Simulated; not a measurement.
# Al3Pt2: a line through a two-coordinate scan, part 2 of 2

Aim: follow the energy of Al₃Pt₂ (P-3m1, No. 164; 5 atoms in the cell) along one coordinate, strain +e along z and -e/2 along x and y, with the other held at amplitude of mode 14 (319 cm⁻¹) = −0.052 Å.

DFT PBE, scalar-relativistic, plane waves, PAW. Earlier steps stand in the parts before.

## Step 7: Grid point (−0.052 Å, 2.33 %)

Contents of input.yaml:

```yaml
crystal:
  lattice:
    - [4.1923377772, 0.0, 0.0]
    - [-2.0961688886, 3.6306710163, 0.0]
    - [0.0, 0.0, 5.353456649]
  atoms:
    - { symbol: Al, position: [-0.007132227, -0.0142644541, 0.0] }
    - { symbol: Al, position: [0.334442756, 0.668885512, 0.6469027883] }
    - { symbol: Al, position: [0.6677760894, 0.3355521787, 0.3530972117] }
    - { symbol: Pt, position: [0.3336731116, 0.6673462231, 0.1668829328] }
    - { symbol: Pt, position: [0.6670064449, 0.3340128898, 0.8331170672] }
basis:
  ecutwfc: 420
kpoints:
  mp_grid: { grid: [12, 12, 8] }
hamiltonian:
  xc: pbe
  pseudopotentials: { kind: paw }
scf:
  occupations: { method: gaussian, width: 0.15 }
output:
  forces: true
  stress: true
  eigenvalues: true
```

On the command line:

```
> dft run input.yaml --threads 4 --pin off --max-ram 8192MiB --backend cpu --events-out ev --progress --plain --runs-dir out
```

Standard output (excerpt; [...] marks lines left out):

```text
Warning: RAYON_NUM_THREADS=4 ignored (pool sized by the plan → 4); use --threads N
[...]
Pseudopotentials: kind: paw
Pseudopotential: Al, paw, valence charge 3, recommended cutoff 420 eV (normal), Al.paw
Pseudopotential: Pt, paw, valence charge 18, recommended cutoff 420 eV (normal), Pt.paw
Functional definition: PBE
[...]
Crystal: 5 atoms, lattice volume = 81.485 Å³
Basis set: ecut = 420 eV, 1583 PW (Γ), exchange–correlation on 60×60×72 points (8 copies of the dense FFT grid, shifted against one another)
Bands: 28, of which v1, the nominal top of the filled ones, is band 23 counted from 1 (22 counted from 0)
Symmetry: 2 space group operations
Space group: Cm (ITA 8), of the structure as read, at distance tolerance 4.3e-5 Å
k-points: 320 of 1152 (time reversal used)
[...]
SCF iter   1: F=—  HF=-26663.419156 eV  |F-HF|=—  |Δ(HF+E_count)|=         —  Δρ=3.81e-3  dr2=1.68e-2  ethr=1.77e-3  ⟨swp⟩=6.1  Hψ=40000  notcnv=0
[...]
SCF iter   6: F=-26663.417701 eV  HF=-26663.417701 eV  |F-HF|=1.91e-8  |Δ(HF+E_count)|=   1.75e-7  Δρ=5.56e-6  dr2=3.29e-8  ethr=2.22e-10  ⟨swp⟩=9.1  Hψ=42388  notcnv=0
[...]
SCF converged after 6 iterations
Free energy (F): -26663.417701 eV
[...]
E sigma→0 (E₀):  -26663.411947 eV
Entropy (-TS):   -0.011507 eV (-2.301 meV/atom)
Fermi energy:    13.431794 eV
[...]
--- Forces (eV/Å), atoms counted from 1 ---
  atom   1  Al     0.00000000     0.56511509     0.00098425
  atom   2  Al    -0.00000000    -0.08263199    -0.13385139
  atom   3  Al     0.00000000    -0.08457861     0.13402440
  atom   4  Pt     0.00000000    -0.18002426     0.25349228
  atom   5  Pt    -0.00000000    -0.21786317    -0.25464310
[...]
--- Stress (GPa, compression-positive) ---
        2.104667      -0.000000       0.000000
       -0.000000       2.201630       0.057818
        0.000000       0.057819      -3.914379
  P = ⅓ Tr σ = 0.1306 GPa (1.306 kbar)
--- Band table (eV; the first three rows and the last of 320) ---
[... band rows left out ...]
[...]
```

It took 26 s on 4 threads of Arm Neoverse N1, shared host; peak memory 0.76 GiB.

On the map this point reads 0.052 eV.

## Step 8: Point (−0.052 Å, 4.67 %)

input.yaml: that of step 7 with these lines changed.

```diff
@@ -2,5 +2,5 @@
   lattice:
-    - [4.1923377772, 0.0, 0.0]
-    - [-2.0961688886, 3.6306710163, 0.0]
-    - [0.0, 0.0, 5.353456649]
+    - [4.1427092529, 0.0, 0.0]
+    - [-2.0713546264, 3.5876914535, 0.0]
+    - [0.0, 0.0, 5.4758751828]
   atoms:
```

On the command line:

```
> dft run input.yaml --threads 4 --pin off --max-ram 8192MiB --backend cpu --events-out ev --progress --plain --runs-dir out
```

Standard output (excerpt; [...] marks lines left out):

```text
[...]
SCF converged after 6 iterations
Free energy (F): -26663.313743 eV
[...]
E sigma→0 (E₀):  -26663.307849 eV
Entropy (-TS):   -0.011788 eV (-2.358 meV/atom)
Fermi energy:    13.502246 eV
[...]
--- Forces (eV/Å), atoms counted from 1 ---
  atom   1  Al     0.00000000     0.59853036     0.00107570
  atom   2  Al    -0.00000000    -0.08342943    -0.23119887
  atom   3  Al    -0.00000000    -0.08496776     0.23135482
  atom   4  Pt    -0.00000000    -0.19534016     0.44648142
  atom   5  Pt    -0.00000000    -0.23477947    -0.44771701
[...]
--- Stress (GPa, compression-positive) ---
        4.427803       0.000000       0.000000
        0.000000       4.522595       0.063261
        0.000000       0.063263      -7.060913
  P = ⅓ Tr σ = 0.6298 GPa (6.298 kbar)
--- Band table (eV; the first three rows and the last of 320) ---
  k-point 0: bands = ["-85.6144", "-85.6095", "-39.8730", "-39.8703", "-39.8689", "-39.8227", "-39.8221", "-39.8201", "2.5621", "6.3306", "7.4952", "7.7150", "7.7295", "8.4096", "8.4127", "9.4281", "9.4306", "10.5945", "10.7004", "10.7014", "11.1445", "15.2267", "15.2290", "16.7658", [...]
[...]
```

It took 24 s on 4 threads of Arm Neoverse N1, shared host; peak memory 0.76 GiB.

Energy on the map's scale: 0.156 eV.

## Step 9: A further run, with the input changed

input.yaml: that of step 8 with these lines changed.

```diff
@@ -20,5 +20,7 @@
   occupations: { method: gaussian, width: 0.15 }
+  convergence: { dr2_threshold: 1.0e-20 }
+  max_iter: 100
 output:
   forces: true
+  eigenvalues: true
   stress: true
-  eigenvalues: true
```

On the command line:

```
> dft run input.yaml --threads 4 --pin off --max-ram 8192MiB --backend cpu --events-out ev --progress --plain --runs-dir out
```

Standard output (excerpt; [...] marks lines left out):

```text
Warning: RAYON_NUM_THREADS=4 ignored (pool sized by the plan → 4); use --threads N
[...]
Pseudopotentials: kind: paw
Pseudopotential: Al, paw, valence charge 3, recommended cutoff 420 eV (normal), Al.paw
Pseudopotential: Pt, paw, valence charge 18, recommended cutoff 420 eV (normal), Pt.paw
Functional definition: PBE
[...]
Crystal: 5 atoms, lattice volume = 81.387 Å³
Basis set: ecut = 420 eV, 1579 PW (Γ), exchange–correlation on 60×60×80 points (8 copies of the dense FFT grid, shifted against one another)
Bands: 28, of which v1, the nominal top of the filled ones, is band 23 counted from 1 (22 counted from 0)
Symmetry: 2 space group operations
Space group: Cm (ITA 8), of the structure as read, at distance tolerance 4.3e-5 Å
k-points: 320 of 1152 (time reversal used)
[...]
SCF iter   1: F=—  HF=-26663.314671 eV  |F-HF|=—  |Δ(HF+E_count)|=         —  Δρ=3.38e-3  dr2=1.42e-2  ethr=1.77e-3  ⟨swp⟩=6.1  Hψ=39921  notcnv=0
[...]
SCF iter  20: F=-26663.313743 eV  HF=-26663.313743 eV  |F-HF|=3.64e-12  |Δ(HF+E_count)|=    0.00e0  Δρ=8.37e-13  dr2=1.66e-21  ethr=1.00e-12  ⟨swp⟩=1.0  Hψ=10240  notcnv=0
[...]
SCF converged after 20 iterations
Free energy (F): -26663.313743 eV
[...]
E sigma→0 (E₀):  -26663.307849 eV
Entropy (-TS):   -0.011788 eV (-2.358 meV/atom)
Fermi energy:    13.502216 eV
[...]
--- Forces (eV/Å), atoms counted from 1 ---
  atom   1  Al     0.00000000     0.59853354     0.00107663
  atom   2  Al    -0.00000000    -0.08343246    -0.23119105
  atom   3  Al    -0.00000000    -0.08497156     0.23134702
  atom   4  Pt    -0.00000000    -0.19534474     0.44647024
  atom   5  Pt    -0.00000000    -0.23478460    -0.44770283
[...]
--- Stress (GPa, compression-positive) ---
        4.427946       0.000000       0.000000
        0.000000       4.522739       0.063260
        0.000000       0.063262      -7.060847
  P = ⅓ Tr σ = 0.6299 GPa (6.299 kbar)
--- Band table (eV; the first three rows and the last of 320) ---
[... band rows left out ...]
[...]
```

It took 48 s on 4 threads of Arm Neoverse N1, shared host; peak memory 0.76 GiB.

## Step 10: Checking the result

This run ends as converged. That alone doesn't make the input a sound one.

The suspect setting: scf.convergence.dr2_threshold is 1.0e-20. What could go wrong: threshold needlessly tight. No harm here: the energy lies within 1 meV an atom of the sound run's.

The way back: delete scf.convergence.dr2_threshold (the default then holds).

```
    run     ending  energy change  pressure (GPa)  gap (eV)  force (eV/Å)  cycles  time
 step 8  converged              0             0.6      0.00          0.60       6  24 s
altered  converged   0.0 meV/atom             0.6      0.00          0.60      20  48 s
```

With the changed convergence setting the energy agrees within 0.5 meV/atom. Cost: 20 SCF cycles against 6, 48 s against 24 s.

## Step 11: The run at (−0.052 Å, 7.00 %)

input.yaml: that of step 8 with these lines changed.

```diff
@@ -2,5 +2,5 @@
   lattice:
-    - [4.1427092529, 0.0, 0.0]
-    - [-2.0713546264, 3.5876914535, 0.0]
-    - [0.0, 0.0, 5.4758751828]
+    - [4.0932928163, 0.0, 0.0]
+    - [-2.0466464081, 3.544895564, 0.0]
+    - [0.0, 0.0, 5.5977705604]
   atoms:
```

On the command line:

```
> dft run input.yaml --threads 4 --pin off --max-ram 8192MiB --backend cpu --events-out ev --progress --plain --runs-dir out
```

Standard output (excerpt; [...] marks lines left out):

```text
[...]
SCF converged after 6 iterations
Free energy (F): -26663.152674 eV
[...]
E sigma→0 (E₀):  -26663.146828 eV
Entropy (-TS):   -0.011692 eV (-2.338 meV/atom)
Fermi energy:    13.592668 eV
[...]
--- Forces (eV/Å), atoms counted from 1 ---
  atom   1  Al     0.00000000     0.63127085     0.00116712
  atom   2  Al    -0.00000000    -0.08391694    -0.30291458
  atom   3  Al    -0.00000000    -0.08512108     0.30305212
  atom   4  Pt    -0.00000000    -0.21051880     0.60236641
  atom   5  Pt    -0.00000000    -0.25170280    -0.60368213
[...]
--- Stress (GPa, compression-positive) ---
        6.895668       0.000000       0.000000
        0.000000       6.988677       0.069298
        0.000000       0.069300      -9.174525
  P = ⅓ Tr σ = 1.5699 GPa (15.699 kbar)
--- Band table (eV; the first three rows and the last of 320) ---
  k-point 0: bands = ["-85.5926", "-85.5877", "-39.8538", "-39.8524", "-39.8464", "-39.8051", "-39.8048", "-39.7949", "2.5777", "6.2679", "7.4191", "7.7255", "7.7353", "8.4398", "8.4429", "9.4182", "9.4207", "10.5307", "10.7271", "10.7284", "11.0771", "15.4499", "15.4520", "16.9882", [...]
[...]
```

Wall time 23 s (4 threads of Arm Neoverse N1, shared host); peak memory 0.76 GiB.

On the map this point reads 0.317 eV.

## Step 12: The line in numbers

The summary covers parts 1 to 2.

| strain +e along z and -e/2 along x and y (%) | step | energy (eV) | slope (eV per %) | pressure (GPa) | largest force on an atom (eV/Å) |
| --- | --- | --- | --- | --- | --- |
| −7.00 | 3 | 0.478 | −0.15 | 3.78 | 1.01 |
| −4.67 | 4 | 0.208 | −0.09 | 1.85 | 0.63 |
| −2.33 | 5 | 0.059 | −0.04 | 0.66 | 0.50 |
| 0.00 | 6 | 0.015 | 0.00 | 0.12 | 0.53 |
| 2.33 | 7 | 0.052 | 0.03 | 0.13 | 0.56 |
| 4.67 | 8 | 0.156 | 0.06 | 0.63 | 0.60 |
| 7.00 | 11 | 0.317 | 0.08 | 1.57 | 0.65 |

Energies count from the relaxed high-symmetry cell. Slopes come from the forces (and the stress, where the cell changes), not from differences of energies.

```
                                                    run                   outcome
step 9, run with dr2_threshold 1.0e-20 (against step 8)  converged, 20 SCF cycles
```

Along the line the energy is lowest at 0.00 %, 0.015 eV from the zero. A fit to energies and slopes at the lowest point and its two neighbours puts the minimum at −0.012 %, with a curvature of about 0.015 eV per %². The well is lopsided: two grid steps out, the energy rises by 0.193 eV towards smaller values and 0.141 eV towards larger ones. The highest point computed, at −7.00 %, lies 0.463 eV above the lowest. This is one cut through a surface in two coordinates; the map's lowest point lies off it. With the other coordinates free, the energies away from the reference would be the same or lower. Spin-orbit coupling is left out for Pt.
